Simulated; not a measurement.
**C₅H₁₂O₃: one molecule under many settings**

Aim: run C₅H₁₂O₃ under a spread of inputs, and see what each costs and gives.

Computed with an electronic-structure code, Gaussian basis. Level: the settings change from run to run.

## (1) The geometry

An earlier PBE0-D4 in a triple-zeta def2 set relaxation fixed the geometry.

SMILES `COC(C)(OC)OC`, 20 atoms, charge 0, spin multiplicity 1.

Atoms are counted from 1 here; the program's logs count them from 0.

Bond lengths: C1–O2 1.416 Å, C1–H9 1.093 Å, C1–H10 1.090 Å, C1–H11 1.092 Å, O2–C3 1.384 Å, C3–C4 1.518 Å, C3–O5 1.390 Å, C3–O7 1.407 Å, C4–H12 1.089 Å, C4–H13 1.089 Å, C4–H14 1.090 Å, O5–C6 1.408 Å, C6–H15 1.096 Å, C6–H16 1.092 Å, C6–H17 1.090 Å, O7–C8 1.407 Å, C8–H18 1.095 Å, C8–H19 1.090 Å and more. Angles: O2–C1–H9 111.4°, O2–C1–H10 106.0°, O2–C1–H11 111.2°, H9–C1–H10 109.5°, H9–C1–H11 109.1°, H10–C1–H11 109.6°, C1–O2–C3 115.5°, O2–C3–C4 106.4°, O2–C3–O5 107.4°, O2–C3–O7 111.5°, C4–C3–O5 112.8°, C4–C3–O7 112.9°, O5–C3–O7 105.8°, C3–C4–H12 110.3°, C3–C4–H13 108.7°, C3–C4–H14 110.8°, H12–C4–H13 108.4°, H12–C4–H14 108.9° and more.

## (2) PBEsol/6-31G

Options: atoms shaken by 0.08 Å, D3(BJ) with three-body dispersion, high accuracy.

Input file in.yaml:

```yaml
crystal:
  periodic: [false, false, false]
  atoms:
    - {symbol: C, position_ang: [-0.387785, -0.928635, -2.085479]}
    - {symbol: O, position_ang: [0.203145, -1.325040, -0.756326]}
    - {symbol: C, position_ang: [0.087481, -0.207731, 0.121189]}
    - {symbol: C, position_ang: [0.759972, -0.792301, 1.379891]}
    - {symbol: O, position_ang: [1.353319, 0.684642, -0.593598]}
    - {symbol: C, position_ang: [1.625972, 1.978858, 0.158819]}
    - {symbol: O, position_ang: [-0.873402, 0.539718, 0.155047]}
    - {symbol: C, position_ang: [-1.936534, -0.164149, 0.649492]}
    - {symbol: H, position_ang: [-1.087500, -0.388828, -1.998064]}
    - {symbol: H, position_ang: [-0.461369, -1.998337, -2.669354]}
    - {symbol: H, position_ang: [0.575042, -0.568476, -2.636209]}
    - {symbol: H, position_ang: [0.066894, -1.481709, 1.734435]}
    - {symbol: H, position_ang: [1.746560, -1.264957, 1.214440]}
    - {symbol: H, position_ang: [0.849719, -0.026150, 2.121839]}
    - {symbol: H, position_ang: [1.972549, 1.682605, 1.005543]}
    - {symbol: H, position_ang: [0.360242, 2.390374, 0.244920]}
    - {symbol: H, position_ang: [2.141159, 2.429636, -0.650739]}
    - {symbol: H, position_ang: [-2.302057, -1.201235, 0.131624]}
    - {symbol: H, position_ang: [-2.887481, 0.365449, 0.482629]}
    - {symbol: H, position_ang: [-1.966778, -0.052647, 1.910024]}
basis:
  gaussian: {orbitals: 6-31G}
hamiltonian: {xc: {name: PBEsol}, dispersion: d3bjatm}
accuracy: high
output: {forces: true}
```

Launch:

```
> dft run in.yaml --threads 2 --pin off --events-out ev --progress --plain --max-ram 32768MiB --backend cpu
```

The program printed, shortened:

```text
Functional definition: PBEsol
  name "PBEsol"
  cite "Perdew et al., Phys. Rev. Lett. 100, 136406 (2008) doi:10.1103/PhysRevLett.100.136406"
  cite "Perdew, Burke & Ernzerhof, Phys. Rev. Lett. 77, 3865 (1996) doi:10.1103/PhysRevLett.77.3865"
  parent pbesol
[...]
2626 factors; integrals over basis functions are off by at most 4.6e-9 eV
[...]
mean field -11453.78931293 eV, -420.9189935928 hartree, gradient 5.3e-8 eV, S^2 0.000000; 0 other end points of the search recorded, 0 dependent functions left out
[...]
reference -11453.78931606 eV, -420.9189937080 hartree; 33, 33 occupied and 63, 63 virtual orbitals, 2626 factors
Total energy: -11453.96269617 eV, -420.9253653095 hartree
Atom 0 at    -0.387785    -0.928635    -2.085479 Å, force    14.143537   -11.381054    -3.312812 eV/Å
Atom 1 at     0.203145    -1.325040    -0.756326 Å, force    -2.461726     0.539403    -0.693439 eV/Å
Atom 2 at     0.087481    -0.207731     0.121189 Å, force    15.023828    -5.127537    -1.368434 eV/Å
Atom 3 at     0.759972    -0.792301     1.379891 Å, force     0.124252     1.429666    -1.101868 eV/Å
Atom 4 at     1.353319     0.684642    -0.593598 Å, force    -1.644724    -0.710334     1.302895 eV/Å
Atom 5 at     1.625972     1.978858     0.158819 Å, force    -8.280801    -0.352192    -6.538801 eV/Å
Atom 6 at    -0.873402     0.539718     0.155047 Å, force    -6.130378     5.128768    -1.048250 eV/Å
Atom 7 at    -1.936534    -0.164149     0.649492 Å, force    -6.276386    -1.286871     3.788707 eV/Å
Atom 8 at    -1.087500    -0.388828    -1.998064 Å, force   -10.644860     8.076884     0.809953 eV/Å
Atom 9 at    -0.461369    -1.998337    -2.669354 Å, force    -0.877125     2.309114     1.465036 eV/Å
Atom 10 at     0.575042    -0.568476    -2.636209 Å, force    -1.884346     0.566184     0.622838 eV/Å
Atom 11 at     0.066894    -1.481709     1.734435 Å, force    -1.336032    -2.072985     1.241981 eV/Å
Atom 12 at     1.746560    -1.264957     1.214440 Å, force    -0.439207     0.257289    -0.483944 eV/Å
Atom 13 at     0.849719    -0.026150     2.121839 Å, force     0.249984     0.952963     0.945134 eV/Å
Atom 14 at     1.972549     1.682605     1.005543 Å, force     3.060281    -0.933255     6.241860 eV/Å
Atom 15 at     0.360242     2.390374     0.244920 Å, force     3.754940    -0.158563     0.217341 eV/Å
Atom 16 at     2.141159     2.429636    -0.650739 Å, force     1.121548     1.589793    -0.118585 eV/Å
Atom 17 at    -2.302057    -1.201235     0.131624 Å, force     1.961175     1.618844     1.426014 eV/Å
Atom 18 at    -2.887481     0.365449     0.482629 Å, force     0.083026     0.851262    -0.444364 eV/Å
Atom 19 at    -1.966778    -0.052647     1.910024 Å, force     0.453014    -1.297379    -2.951259 eV/Å
Dipole moment:    -0.628960    -0.005037     0.254744 e Å
```

Run time: 10 s. Hardware: 2 threads of AMD EPYC 7R13, shared host; peak memory 0.36 GiB.

Largest force 18.454 eV/Å, dipole 3.26 D.

## (3) PBE/def2-TZVP

This run has multiplicity 3, a grid of angular degree 11, high accuracy.

Input file in.yaml:

```yaml
crystal:
  periodic: [false, false, false]
  atoms:
    - {symbol: C, position_ang: [-0.211675, -1.014341, -2.125638]}
    - {symbol: O, position_ang: [0.126302, -1.298166, -0.780594]}
    - {symbol: C, position_ang: [0.271490, -0.195064, 0.042489]}
    - {symbol: C, position_ang: [0.752078, -0.721597, 1.382177]}
    - {symbol: O, position_ang: [1.188529, 0.657476, -0.562187]}
    - {symbol: C, position_ang: [1.443139, 1.880874, 0.087457]}
    - {symbol: O, position_ang: [-0.925514, 0.538106, 0.139197]}
    - {symbol: C, position_ang: [-2.008843, -0.132834, 0.735856]}
    - {symbol: H, position_ang: [-1.074062, -0.345272, -2.186811]}
    - {symbol: H, position_ang: [-0.461372, -1.971838, -2.581693]}
    - {symbol: H, position_ang: [0.628145, -0.563170, -2.657718]}
    - {symbol: H, position_ang: [0.101391, -1.523259, 1.729158]}
    - {symbol: H, position_ang: [1.757476, -1.122687, 1.259381]}
    - {symbol: H, position_ang: [0.764185, 0.072310, 2.129147]}
    - {symbol: H, position_ang: [1.951596, 1.733738, 1.047289]}
    - {symbol: H, position_ang: [0.524493, 2.449200, 0.249101]}
    - {symbol: H, position_ang: [2.104665, 2.443567, -0.570838]}
    - {symbol: H, position_ang: [-2.145043, -1.132837, 0.312153]}
    - {symbol: H, position_ang: [-2.897348, 0.464264, 0.530249]}
    - {symbol: H, position_ang: [-1.889624, -0.218459, 1.821815]}
basis:
  gaussian: {orbitals: def2-TZVP, final_grid: {core_spheres: 5, valence_spheres: 4, degree: 11}}
magnetization: {spin_polarized: true, initial_magnetization: 2}
hamiltonian: {xc: {name: PBE}}
accuracy: high
output: {forces: true}
```

Launch:

```
> dft run in.yaml --threads 2 --pin off --events-out ev --progress --plain --max-ram 32768MiB --backend cuda --devices 0, --max-vram 18GiB
```

The program printed, shortened:

```text
Functional definition: PBE
  name "PBE"
  cite "Perdew, Burke & Ernzerhof, Phys. Rev. Lett. 77, 3865 (1996) doi:10.1103/PhysRevLett.77.3865"
  parent pbe
[...]
6187 factors; integrals over basis functions are off by at most 2.6e-8 eV
[...]
mean field -11505.00224931 eV, -422.8010342917 hartree, gradient 6.5e-8 eV, S^2 2.001691; 10 other end points of the search recorded, 0 dependent functions left out
[...]
reference -11505.00225556 eV, -422.8010345213 hartree; 34, 32 occupied and 286, 288 virtual orbitals, 6187 factors
Total energy: -11505.00225556 eV, -422.8010345213 hartree
Atom 0 at    -0.211675    -1.014341    -2.125638 Å, force    -0.661593    -0.213218    -0.329773 eV/Å
Atom 1 at     0.126302    -1.298166    -0.780594 Å, force     0.524064    -0.265106    -0.162400 eV/Å
Atom 2 at     0.271490    -0.195064     0.042489 Å, force    -0.218420    -0.111499    -0.365411 eV/Å
[...]
Atom 10 at     0.628145    -0.563170    -2.657718 Å, force     0.567038     0.251259    -0.196088 eV/Å
Atom 11 at     0.101391    -1.523259     1.729158 Å, force    -0.547972    -0.320243     0.159647 eV/Å
Atom 12 at     1.757476    -1.122687     1.259381 Å, force     0.520915    -0.090977    -0.317383 eV/Å
Atom 13 at     0.764185     0.072310     2.129147 Å, force    -0.030572     0.346760     0.218738 eV/Å
Atom 14 at     1.951596     1.733738     1.047289 Å, force     0.135401    -0.137845     0.484250 eV/Å
Atom 15 at     0.524493     2.449200     0.249101 Å, force    -0.284881    -0.055685     0.242785 eV/Å
Atom 16 at     2.104665     2.443567    -0.570838 Å, force     0.335357     0.049121    -0.420092 eV/Å
Atom 17 at    -2.145043    -1.132837     0.312153 Å, force     0.074823    -0.391952     0.007888 eV/Å
Atom 18 at    -2.897348     0.464264     0.530249 Å, force    -0.253898     0.472625    -0.153235 eV/Å
Atom 19 at    -1.889624    -0.218459     1.821815 Å, force     0.348382     0.088355     0.680609 eV/Å
Dipole moment:     0.006141     0.140214    -0.338810 e Å
```

Run time: 22 s. Hardware: 1 × H100 (card shared with other runs) with 2 threads of AMD EPYC 7R13, shared host; peak host memory 1.4 GiB.

Largest force 1.303 eV/Å, dipole 1.76 D, ⟨S²⟩ 2.002.

## (4) CCSD/6-31G*

Set apart from the defaults: multiplicity 3, restricted open-shell orbitals, relativity set to scalar.

in.yaml: that of step 3 with these lines changed.

```diff
@@ -24,6 +24,5 @@
 basis:
-  gaussian: {orbitals: def2-TZVP, final_grid: {core_spheres: 5, valence_spheres: 4, degree: 11}}
-magnetization: {spin_polarized: true, initial_magnetization: 2}
-hamiltonian: {xc: {name: PBE}}
-accuracy: high
-output: {forces: true}
+  gaussian: {orbitals: "6-31G*"}
+magnetization: {spin_polarized: false, initial_magnetization: 2}
+hamiltonian: {xc: {name: HF}, pseudopotentials: {relativity: scalar}}
+correlation: {method: ccsd}
```

The command is unchanged.

The program printed, shortened:

```text
Functional definition: HF
  name "HF"
  cite "Fock, Z. Phys. 61, 126 (1930) doi:10.1007/BF01340294"
  parent pbe
[...]
1483 factors; integrals over basis functions are off by at most 7.4e-4 eV
[...]
mean field -11448.94796453 eV, -420.7410773208 hartree, gradient 2.0e-6 eV, S^2 2.000000; 17 other end points of the search recorded, 0 dependent functions left out
[...]
determinant -11448.94796453 eV, -420.7410773208 hartree, with singles and doubles -11483.18417600 eV, -421.9992348864 hartree
determinant -11448.93038187 eV, -420.7404311701 hartree, with singles and doubles -11483.14116729 eV, -421.9976543452 hartree
determinant -11448.70794744 eV, -420.7322568556 hartree, with singles and doubles -11482.92051063 eV, -421.9895453626 hartree
determinant -11447.97406031 eV, -420.7052870008 hartree, with singles and doubles -11482.43341242 eV, -421.9716448337 hartree
determinant -11446.45449327 eV, -420.6494439422 hartree, with singles and doubles -11481.33783216 eV, -421.9313830016 hartree
determinant -11448.94796453 eV, -420.7410773208 hartree, with singles and doubles -11483.21514719 eV, -422.0003730565 hartree
determinant -11448.93038187 eV, -420.7404311701 hartree, with singles and doubles -11483.16823455 eV, -421.9986490486 hartree
determinant -11448.70794744 eV, -420.7322568556 hartree, with singles and doubles -11482.93474461 eV, -421.9900684516 hartree
8 core orbitals not correlated: weight in the atoms' cores, before any rotation towards them, 1.000 or more for the frozen orbitals, at most 0.000 for the correlated occupied ones
reference -11448.94796453 eV, -420.7410773208 hartree; 26, 24 occupied and 110, 112 virtual orbitals, 1483 factors
second order -32.00183994 eV of doubles, -0.13827996 eV of singles
cycle   1  -34.26718279 eV  change   -1.3e-7 eV  update   5.3e-6
Total energy: -11483.21514732 eV, -422.0003730611 hartree
Relativity: scalar
```

Wall time 26 s (1 × H100 (card shared with other runs) with 2 threads of AMD EPYC 7R13, shared host); peak host memory 1.4 GiB.

T1 0.038.

## (5) B97/aug-cc-pVDZ

in.yaml: that of step 4 with these lines changed.

```diff
@@ -24,5 +24,4 @@
 basis:
-  gaussian: {orbitals: "6-31G*"}
-magnetization: {spin_polarized: false, initial_magnetization: 2}
-hamiltonian: {xc: {name: HF}, pseudopotentials: {relativity: scalar}}
-correlation: {method: ccsd}
+  gaussian: {orbitals: aug-cc-pVDZ}
+hamiltonian: {xc: {name: B97}}
+output: {forces: true}
```

Same command.

The program printed, shortened:

```text
Functional definition: B97
  name "B97"
  cite "Becke, J. Chem. Phys. 107, 8554 (1997) doi:10.1063/1.475007"
[...]
      + integral(e_c_pw_opposite_spin*poly(b97_u_opposite, cos0, cos1, cos2))
2451 factors; their error is unknown
[...]
mean field -11518.71614368 eV, -423.3050106139 hartree, gradient 5.9e-5 eV, S^2 0.000000; 0 other end points of the search recorded, 0 dependent functions left out
[...]
reference -11518.71620490 eV, -423.3050128637 hartree; 33, 33 occupied and 259, 259 virtual orbitals, 2451 factors
Total energy: -11518.71620490 eV, -423.3050128637 hartree
Atom 0 at    -0.211675    -1.014341    -2.125638 Å, force    -0.063615     0.028983    -0.265582 eV/Å
Atom 1 at     0.126302    -1.298166    -0.780594 Å, force     0.064275    -0.575659     0.039644 eV/Å
Atom 2 at     0.271490    -0.195064     0.042489 Å, force     0.042905    -0.044414     0.184984 eV/Å
[...]
Atom 10 at     0.628145    -0.563170    -2.657718 Å, force     0.204369     0.098420    -0.145176 eV/Å
Atom 11 at     0.101391    -1.523259     1.729158 Å, force    -0.131817    -0.197728     0.099715 eV/Å
Atom 12 at     1.757476    -1.122687     1.259381 Å, force     0.245933    -0.101860    -0.008038 eV/Å
Atom 13 at     0.764185     0.072310     2.129147 Å, force     0.006043     0.170268     0.190743 eV/Å
Atom 14 at     1.951596     1.733738     1.047289 Å, force     0.136432    -0.018539     0.222435 eV/Å
Atom 15 at     0.524493     2.449200     0.249101 Å, force    -0.204230     0.156631     0.031878 eV/Å
Atom 16 at     2.104665     2.443567    -0.570838 Å, force     0.165467     0.141100    -0.166652 eV/Å
Atom 17 at    -2.145043    -1.132837     0.312153 Å, force    -0.058816    -0.233796    -0.093811 eV/Å
Atom 18 at    -2.897348     0.464264     0.530249 Å, force    -0.224889     0.150008    -0.050987 eV/Å
Atom 19 at    -1.889624    -0.218459     1.821815 Å, force     0.004473    -0.012324     0.265539 eV/Å
Dipole moment:    -0.138968     0.083641     0.204123 e Å
```

Wall time 9 s (1 × H100 (card shared with other runs) with 2 threads of AMD EPYC 7R13, shared host); peak host memory 0.97 GiB.

Largest force 0.581 eV/Å, dipole 1.25 D.

## (6) BCCD(T)/def2-mTZVP

Options: a grid of angular degree 11, correlated electrons set to outside_noble_gas, the search for lower states set to full.

in.yaml: that of step 5 with these lines changed.

```diff
@@ -24,4 +24,5 @@
 basis:
-  gaussian: {orbitals: aug-cc-pVDZ}
-hamiltonian: {xc: {name: B97}}
-output: {forces: true}
+  gaussian: {orbitals: def2-mTZVP, final_grid: {core_spheres: 5, valence_spheres: 4, degree: 11}}
+hamiltonian: {xc: {name: HF}}
+correlation: {method: bccd_t, electrons: outside_noble_gas}
+scf: {lower_state_search: full}
```

The command is unchanged.

The program printed, shortened:

```text
Functional definition: HF
  name "HF"
  cite "Fock, Z. Phys. 61, 126 (1930) doi:10.1007/BF01340294"
  parent pbe
[...]
1945 factors; integrals over basis functions are off by at most 1.0e-3 eV
[...]
mean field -11456.47313077 eV, -421.0176220793 hartree, gradient 7.5e-7 eV, S^2 0.000000; 0 other end points of the search recorded, 0 dependent functions left out
8 core orbitals not correlated: weight in the atoms' cores, before any rotation towards them, 1.000 or more for the frozen orbitals, at most 0.000 for the correlated occupied ones
reference -11456.47313077 eV, -421.0176220793 hartree; 25, 25 occupied and 170, 170 virtual orbitals, 1945 factors
second order -34.86669610 eV of doubles, -0.00000000 eV of singles
cycle   1  -35.34641578 eV  change   -4.8e-1 eV  update   1.4e-1
[...]
cycle   9  -36.48254918 eV  change    1.8e-5 eV  update   2.4e-5
perturbative correction -1.39870703 eV, -0.0514015354 hartree
Total energy: -11494.35438698 eV, -422.4097325682 hartree
```

Wall time 9 s (1 × H100 (card shared with other runs) with 2 threads of AMD EPYC 7R13, shared host); peak host memory 0.83 GiB.

## (7) B3LYP5/def2-TZVPD

Set apart from the defaults: a grid of angular degree 23, high accuracy, the search for lower states set to light.

in.yaml: that of step 6 with these lines changed.

```diff
@@ -24,5 +24,5 @@
 basis:
-  gaussian: {orbitals: def2-mTZVP, final_grid: {core_spheres: 5, valence_spheres: 4, degree: 11}}
-hamiltonian: {xc: {name: HF}}
-correlation: {method: bccd_t, electrons: outside_noble_gas}
-scf: {lower_state_search: full}
+  gaussian: {orbitals: def2-TZVPD, final_grid: {core_spheres: 8, valence_spheres: 7, degree: 23}}
+hamiltonian: {xc: {name: B3LYP5}}
+accuracy: high
+scf: {lower_state_search: light}
```

Same command.

The program printed, shortened:

```text
Functional definition: B3LYP5
  name "B3LYP5"
  cite "Stephens, Devlin, Chabalowski & Frisch, J. Phys. Chem. 98, 11623 (1994) doi:10.1021/j100096a001"
  cite "Becke, Phys. Rev. A 38, 3098 (1988) doi:10.1103/PhysRevA.38.3098"
  cite "Lee, Yang & Parr, Phys. Rev. B 37, 785 (1988) doi:10.1103/PhysRevB.37.785"
  cite "Vosko, Wilk & Nusair, Can. J. Phys. 58, 1200 (1980) doi:10.1139/p80-159"
[...]
6905 factors; integrals over basis functions are off by at most 5.0e-9 eV
[...]
mean field -11519.52248640 eV, -423.3346431624 hartree, gradient 2.9e-8 eV, S^2 0.000000; 0 other end points of the search recorded, 0 dependent functions left out
reference -11519.52255008 eV, -423.3346455025 hartree; 33, 33 occupied and 380, 380 virtual orbitals, 6905 factors
Total energy: -11519.52255008 eV, -423.3346455025 hartree
```

Wall time 17 s (1 × H100 (card shared with other runs) with 2 threads of AMD EPYC 7R13, shared host); peak host memory 1.6 GiB.

## (8) HSE06/def2-SVP

This run has the search for lower states set to full.

in.yaml: that of step 7 with these lines changed.

```diff
@@ -24,5 +24,5 @@
 basis:
-  gaussian: {orbitals: def2-TZVPD, final_grid: {core_spheres: 8, valence_spheres: 7, degree: 23}}
-hamiltonian: {xc: {name: B3LYP5}}
-accuracy: high
-scf: {lower_state_search: light}
+  gaussian: {orbitals: def2-SVP}
+hamiltonian: {xc: {name: HSE06}}
+scf: {lower_state_search: full}
+output: {forces: true}
```

Launch:

```
> dft run in.yaml --threads 2 --pin off --events-out ev --progress --plain --max-ram 32768MiB --backend cpu
```

The program printed, shortened:

```text
Functional definition: HSE06
  name "HSE06"
  cite "Heyd, Scuseria & Ernzerhof, J. Chem. Phys. 118, 8207 (2003) doi:10.1063/1.1564060"
  cite "Krukau, Vydrov, Izmaylov & Scuseria, J. Chem. Phys. 125, 224106 (2006) doi:10.1063/1.2404663"
  cite "Heyd & Scuseria, J. Chem. Phys. 120, 7274 (2004) doi:10.1063/1.1668634"
  cite "Ernzerhof & Perdew, J. Chem. Phys. 109, 3313 (1998) doi:10.1063/1.476928"
  cite "Perdew, Burke & Ernzerhof, Phys. Rev. Lett. 77, 3865 (1996) doi:10.1103/PhysRevLett.77.3865"
  parent pbe
[...]
  # The whole range is PBE's own exchange, as in plane waves. The composition of these papers is wPBEh.
[...]
1736 factors; integrals over basis functions are off by at most 1.6e-3 eV
139 factors; integrals over basis functions are off by at most 2.3e-7 eV
[...]
Atom 10 at     0.628145    -0.563170    -2.657718 Å, force     0.222075     0.140924    -0.152867 eV/Å
Atom 11 at     0.101391    -1.523259     1.729158 Å, force    -0.150939    -0.220655     0.098209 eV/Å
Atom 12 at     1.757476    -1.122687     1.259381 Å, force     0.264695    -0.118469    -0.035648 eV/Å
Atom 13 at     0.764185     0.072310     2.129147 Å, force     0.012478     0.198973     0.213356 eV/Å
Atom 14 at     1.951596     1.733738     1.047289 Å, force     0.139369     0.001821     0.258938 eV/Å
Atom 15 at     0.524493     2.449200     0.249101 Å, force    -0.253557     0.160769     0.057211 eV/Å
Atom 16 at     2.104665     2.443567    -0.570838 Å, force     0.190312     0.190665    -0.155175 eV/Å
Atom 17 at    -2.145043    -1.132837     0.312153 Å, force    -0.040176    -0.272694    -0.106563 eV/Å
Atom 18 at    -2.897348     0.464264     0.530249 Å, force    -0.277058     0.142497    -0.034115 eV/Å
Atom 19 at    -1.889624    -0.218459     1.821815 Å, force    -0.012112    -0.034789     0.296745 eV/Å
Dipole moment:    -0.158248     0.091150     0.208415 e Å
```

It took 7 s on 2 threads of AMD EPYC 7R13, shared host; peak memory 0.58 GiB.

Largest force 0.517 eV/Å, dipole 1.33 D.

[end of part 1 of 2]
